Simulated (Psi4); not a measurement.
# M06-L/cc-pVDZ run of CBr2F2 (dibromodifluoromethane)

What is the energy change on altering one bond length of CBr2F2 (dibromodifluoromethane) at M06-L/cc-pVDZ? 

The calculation is run with Psi4 1.11.

4 further runs of the same task are left out: 1 that didn't finish, 3 set aside as unsound or not needed.

**What was measured.**

From NIST CCCBDB, for the gas: dipole moment 0.66 D.

How close the calculation comes is told below.

## (1) The structure to begin with

CBr2F2 has 5 atoms, charge 0, and is taken as a singlet. As SMILES, `FC(F)(Br)Br`. The shape is that of a PBE0-D4/def2-TZVP optimisation.

Bond lengths: F1–C2 1.324 Å, C2–F3 1.324 Å, C2–Br4 1.933 Å, C2–Br5 1.933 Å. Angles: F1–C2–F3 108.1°, F1–C2–Br4 109.2°, F1–C2–Br5 109.2°, F3–C2–Br4 109.2°, F3–C2–Br5 109.2°, Br4–C2–Br5 111.7°.

## (2) Energy and gradient at M06-L/cc-pVDZ

File cbr2f2.xyz:

```xyz
5
CBr2F2
F     -0.970400    -0.113400     0.986300
C      0.004800    -0.087600     0.090900
F      0.914800    -0.981400     0.446600
Br    -0.709300    -0.561200    -1.642100
Br     0.810000     1.669900     0.077000
```

File run_ase.py:

```python
import numpy as np
from ase.calculators.psi4 import Psi4
from ase.io import read

a = read('cbr2f2.xyz')
calc = Psi4(atoms=a, method='m06-l', basis='cc-pVDZ', memory='1600MB', num_threads=1, charge=0, multiplicity=1, label='psi4-calc', reference='rks')
calc.psi4.set_options({'puream': True, 'e_convergence': 1e-09, 'd_convergence': 1e-08, 'scf_type': 'pk', 'dft_radial_points': 99, 'dft_spherical_points': 590})
a.calc = calc

forces = a.get_forces()
print(f'energy: {a.get_potential_energy():.6f} eV')
print('forces / eV A^-1')
print(np.round(forces, 5))
```

Run with:

```console
$ python run_ase.py
```

psi4-calc.dat:

```text
[...]
  Running in c1 symmetry.
[...]
  Nuclear repulsion =  629.560197423438240
[...]
  Multiplicity = 1
[...]
  Nalpha       = 47
  Nbeta        = 47
[...]
    Number of basis functions: 96
[...]
   @RKS iter   1: -5385.53992634242422   -2.49031e+00   9.35619e-03 DIIS/ADIIS
[...]
   @RKS iter  11: -5385.81309610249446    0.00000e+00   2.84740e-09 DIIS
[...]
    Orbital Energies [Eh]
    ---------------------
    Doubly Occupied:
       1A   -482.205947     2A   -482.205943     3A    -62.462558
       4A    -62.462553     5A    -56.170101     6A    -56.170096
       7A    -56.166027     8A    -56.166022     9A    -56.166004
      10A    -56.166000    11A    -24.574402    12A    -24.574387
      13A    -10.321359    14A     -8.750374    15A     -8.750355
      16A     -6.526257    17A     -6.526251    18A     -6.509620
      19A     -6.509615    20A     -6.509562    21A     -6.509557
      22A     -2.594114    23A     -2.594099    24A     -2.590401
      25A     -2.590391    26A     -2.590372    27A     -2.590341
      28A     -2.577686    29A     -2.577686    30A     -2.577681
      31A     -2.577680    32A     -1.305240    33A     -1.243488
      34A     -0.816374    35A     -0.762952    36A     -0.653233
[...]
  @RKS Final Energy: -5385.81309610249446
   => Energetics <=
    Nuclear Repulsion Energy =            629.5601974234382396
    One-Electron Energy =               -8747.9177516718755214
    Two-Electron Energy =                2941.3207078217155868
    DFT Exchange-Correlation Energy =    -208.7762496757719646
    Empirical Dispersion Energy =           0.0000000000000000
    VV10 Nonlocal Energy =                  0.0000000000000000
    Total Energy =                      -5385.8130961024944554
[...]
 Multipole Moments:
 ------------------------------------------------------------------------------------
     Multipole            Electronic (a.u.)      Nuclear  (a.u.)        Total (a.u.)
 ------------------------------------------------------------------------------------
 L = 1.  Multiply by 2.5417464519 to convert [e a0] to [Debye]
 Dipole X            :          0.1750757           -0.1695889            0.0054868
 Dipole Y            :          2.4682073           -2.3906191            0.0775882
 Dipole Z            :         -3.3580463            3.2526270           -0.1054192
 Magnitude           :                                                    0.1310086
[...]
  -Total Gradient:
     Atom            X                  Y                   Z
    ------   -----------------  -----------------  -----------------
       1        0.006708522648     0.000307955974    -0.006322029875
       2       -0.000115855542    -0.001460602842     0.002013904286
       3       -0.006229023227     0.006254094903    -0.002615907422
       4        0.003128646352     0.002275046528     0.007256829450
       5       -0.003497688671    -0.007452452873    -0.000229407422
[...]
```

Standard output:

```text
energy: -146555.439213 eV
forces / eV A^-1
[[-0.34497 -0.01584  0.32509]
 [ 0.00596  0.07511 -0.10356]
 [ 0.32031 -0.3216   0.13452]
 [-0.16088 -0.11699 -0.37316]
 [ 0.17986  0.38322  0.0118 ]]
```

Wall time 3.3 min (1 thread of Intel Xeon Platinum 8488C (Sapphire Rapids), shared host); peak memory 1 GiB.

## (3) The distorted shape at the same level

File calc.in:

```
memory 1600 MB

molecule {
  F     -1.211965    -0.640661     0.990470
  C     -0.236765    -0.614861     0.095070
  F      0.673235    -1.508661     0.450770
  Br    -0.950865    -1.088461    -1.637930
  Br     0.810000     1.669900     0.077000
  symmetry c1
  no_reorient
  no_com
}

set basis cc-pVDZ
set reference rks
set puream true
set e_convergence 1e-09
set d_convergence 1e-08
set scf_type pk
set dft_radial_points 99
set dft_spherical_points 590

E, wfn = gradient('m06-l', return_wfn=True)
print_variables()
```

Run with:

```console
$ psi4 -i calc.in -o calc.out -n 1
```

calc.out:

```text
[...]
  Running in c1 symmetry.
[...]
  Nuclear repulsion =  568.817042035842178
[...]
  Multiplicity = 1
[...]
  Nalpha       = 47
  Nbeta        = 47
[...]
    Number of basis functions: 96
[...]
   @RKS iter   1: -5385.41568953049409   -2.67263e+00   9.81414e-03 DIIS/ADIIS
[...]
   @RKS iter  13: -5385.77611466813960   -5.91172e-11   5.95488e-09 DIIS
[...]
    Orbital Energies [Eh]
    ---------------------
    Doubly Occupied:
       1A   -482.228818     2A   -482.187615     3A    -62.485040
       4A    -62.442132     5A    -56.192782     6A    -56.188564
       7A    -56.188375     8A    -56.150318     9A    -56.145727
      10A    -56.145715    11A    -24.601180    12A    -24.601164
      13A    -10.339698    14A     -8.772445    15A     -8.726219
      16A     -6.548811    17A     -6.531797    18A     -6.531064
      19A     -6.502831    20A     -6.485078    21A     -6.485045
      22A     -2.616492    23A     -2.612860    24A     -2.612359
      25A     -2.599428    26A     -2.599420    27A     -2.570265
      28A     -2.566215    29A     -2.566200    30A     -2.552831
      31A     -2.552831    32A     -1.323566    33A     -1.263103
      34A     -0.809103    35A     -0.712327    36A     -0.675274
[...]
  @RKS Final Energy: -5385.77611466813960
   => Energetics <=
    Nuclear Repulsion Energy =            568.8170420358421779
    One-Electron Energy =               -8626.2692943088877655
    Two-Electron Energy =                2880.3033530328698362
    DFT Exchange-Correlation Energy =    -208.6272154279637903
    Empirical Dispersion Energy =           0.0000000000000000
    VV10 Nonlocal Energy =                  0.0000000000000000
    Total Energy =                      -5385.7761146681395985
[...]
 Multipole Moments:
 ------------------------------------------------------------------------------------
     Multipole            Electronic (a.u.)      Nuclear  (a.u.)        Total (a.u.)
 ------------------------------------------------------------------------------------
 L = 1.  Multiply by 2.5417464519 to convert [e a0] to [Debye]
 Dipole X            :         20.8177787          -21.1638649           -0.3460862
 Dipole Y            :          4.4641020           -5.0695664           -0.6054644
 Dipole Z            :         77.4156926          -77.6506795           -0.2349869
 Magnitude           :                                                    0.7359223
[...]
  -Total Gradient:
     Atom            X                  Y                   Z
    ------   -----------------  -----------------  -----------------
       1       -0.010924286157    -0.013052314386     0.002477368417
       2       -0.001433406326    -0.002253978232    -0.001313183928
       3       -0.002221842500    -0.017067031738    -0.000012530214
       4       -0.004334962690    -0.009330164459    -0.000151190858
       5        0.018903705703     0.041689233785    -0.001014827693
[...]
```

Run time: 2.9 min. Hardware: 1 thread of Intel Xeon Platinum 8488C (Sapphire Rapids), shared host; peak memory 0.98 GiB.

## (4) What came out

Level: M06-L/cc-pVDZ.

| quantity | value |
| --- | --- |
| first shape: total energy | -5385.81310 Eh |
| first shape: dipole moment | 0.33 D |
| first shape: HOMO energy | -7.47 eV |
| first shape: LUMO energy | -2.27 eV |
| first shape: HOMO–LUMO gap | 5.20 eV |
| first shape: largest force on an atom | 0.474 eV/Å |
| distorted shape: total energy | -5385.77611 Eh |
| distorted shape: dipole moment | 1.87 D |
| distorted shape: HOMO energy | -7.18 eV |
| distorted shape: LUMO energy | -4.79 eV |
| distorted shape: HOMO–LUMO gap | 2.39 eV |
| distorted shape: largest force on an atom | 2.354 eV/Å |
| energy change with the C2–Br5 bond stretched from 1.933 to 2.513 Å | 1.006 eV |

What this shows: With the C2–Br5 bond stretched from 1.933 to 2.513 Å the energy rises by 1.01 eV (97 kJ/mol). The first shape isn't relaxed at this level, so the change isn't measured from a minimum. The largest force (first shape) is 0.47 eV/Å: the shape isn't a stationary point for this species at this level. Experiment gives 0.66 D for the dipole moment (NIST CCCBDB), so the computed value is 0.33 D (50 %) too low.
